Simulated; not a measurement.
# Ionisation energy and size from B³⁺ to Ne³⁺

Aim: how ionisation energy and size change along these elements, and how far this level of theory lands from NIST. Each species and its ion are run in their NIST ground configurations.

Program: a radial shooting solver on a logarithmic mesh, Libxc functionals. Level of theory: scalar-relativistic Kohn-Sham, BLYP, spin-polarised, spherical densities, finite nucleus; open shells are filled with parallel spins first. These are calculated values, not measurements, unless marked.

## Step 1: Starting point

- species: B³⁺, C³⁺, N³⁺, O³⁺, F³⁺, Ne³⁺
- runs: 12, each species and its next ion

## Step 2: B³⁺, [He]

The run's settings:

```text
Z 5
configuration [He]
relativity scalar-relativistic
functional b88,lyp
spin polarised
nucleus finite rms 2.406 fm
c 137.035999084
```

On the command line:

```bash
$ python run_ks.py task.json out
```

All runs below come from this command, one after another.

## Step 3: B⁴⁺, 1s1

Changes since step 2:

```diff
@@ -1,3 +1,3 @@
 Z 5
-configuration [He]
+configuration 1s1
 relativity scalar-relativistic
```

## Step 4: C³⁺, [He] 2s1

The run's settings:

```text
Z 6
configuration [He] 2s1
relativity scalar-relativistic
functional b88,lyp
spin polarised
nucleus finite rms 2.4702 fm
c 137.035999084
```

## Step 5: C⁴⁺, [He]

Changes since step 4:

```diff
@@ -1,3 +1,3 @@
 Z 6
-configuration [He] 2s1
+configuration [He]
 relativity scalar-relativistic
```

## Step 6: N³⁺, [He] 2s2

The run's settings:

```text
Z 7
configuration [He] 2s2
relativity scalar-relativistic
functional b88,lyp
spin polarised
nucleus finite rms 2.5582 fm
c 137.035999084
```

## Step 7: N⁴⁺, [He] 2s1

Changes since step 6:

```diff
@@ -1,3 +1,3 @@
 Z 7
-configuration [He] 2s2
+configuration [He] 2s1
 relativity scalar-relativistic
```

## Step 8: O³⁺, [He] 2s2 2p1

The run's settings:

```text
Z 8
configuration [He] 2s2 2p1
relativity scalar-relativistic
functional b88,lyp
spin polarised
nucleus finite rms 2.6991 fm
c 137.035999084
```

## Step 9: O⁴⁺, [He] 2s2

Changes since step 8:

```diff
@@ -1,3 +1,3 @@
 Z 8
-configuration [He] 2s2 2p1
+configuration [He] 2s2
 relativity scalar-relativistic
```

## Step 10: F³⁺, [He] 2s2 2p2

The run's settings:

```text
Z 9
configuration [He] 2s2 2p2
relativity scalar-relativistic
functional b88,lyp
spin polarised
nucleus finite rms 2.8976 fm
c 137.035999084
```

## Step 11: F⁴⁺, [He] 2s2 2p1

Changes since step 10:

```diff
@@ -1,3 +1,3 @@
 Z 9
-configuration [He] 2s2 2p2
+configuration [He] 2s2 2p1
 relativity scalar-relativistic
```

## Step 12: Ne³⁺, [He] 2s2 2p3

The run's settings:

```text
Z 10
configuration [He] 2s2 2p3
relativity scalar-relativistic
functional b88,lyp
spin polarised
nucleus finite rms 3.0055 fm
c 137.035999084
```

## Step 13: Ne⁴⁺, [He] 2s2 2p2

Changes since step 12:

```diff
@@ -1,3 +1,3 @@
 Z 10
-configuration [He] 2s2 2p3
+configuration [He] 2s2 2p2
 relativity scalar-relativistic
```

Before running it: what results should come out? Wanted: for each run, species; configuration; Δ-SCF; NIST; −ε(HOMO); its level; widest level; its <r>.

**Answer**, as computed:

| species | configuration | Δ-SCF (eV) | NIST (eV) | −ε(HOMO) (eV) | its level | widest level | its <r> (bohr) |
| --- | --- | --- | --- | --- | --- | --- | --- |
| B³⁺ | [He] | 259.49 | 259.37 (theory) | 231.91 | 1s | 1s | 0.326 |
| C³⁺ | [He] 2s1 | 65.173 | 64.494 (exp.) | 57.606 | 2s | 2s | 1.27 |
| N³⁺ | [He] 2s2 | 76.467 | 77.474 (exp.) | 68.072 | 2s | 2s | 1.11 |
| O³⁺ | [He] 2s2 2p1 | 77.801 | 77.414 (exp.) | 66.376 | 2p | 2s | 0.985 |
| F³⁺ | [He] 2s2 2p2 | 87.908 | 87.18 (semi-emp.) | 75.089 | 2p | 2s | 0.888 |
| Ne³⁺ | [He] 2s2 2p3 | 97.629 | 97.190 (semi-emp.) | 83.625 | 2p | 2s | 0.810 |

Reference values: NIST Atomic Spectra Database (exp. measured, semi-emp. semi-empirical, theory a theoretical value adopted there). By these runs, which need not match the measured order, B³⁺ holds its electron most tightly (259.49 eV) and C³⁺ least (65.173 eV); the widest outer orbital is the 2s of C³⁺. Against the measured or semi-empirical entries the Δ-SCF values err by +0.3 % on average (signed), at worst -1.3 % (N³⁺). For O³⁺, F³⁺, Ne³⁺ the highest level isn't the widest one, so −ε(HOMO) and <r> belong to different orbitals, and Δ-SCF follows the ion's typed configuration. Open shells are spherical and high-spin; term and fine-structure splittings are not resolved.

**Sources of the measured values.**

From NIST Atomic Spectra Database: ionisation energy of C³⁺ 64.4935 eV; ionisation energy of N³⁺ 77.4735 eV; ionisation energy of O³⁺ 77.4135 eV.

Cost: 12 timed runs behind this needed 0.06 to 0.2 s of wall time each (median 0.17 s), on one thread (processor not recorded).
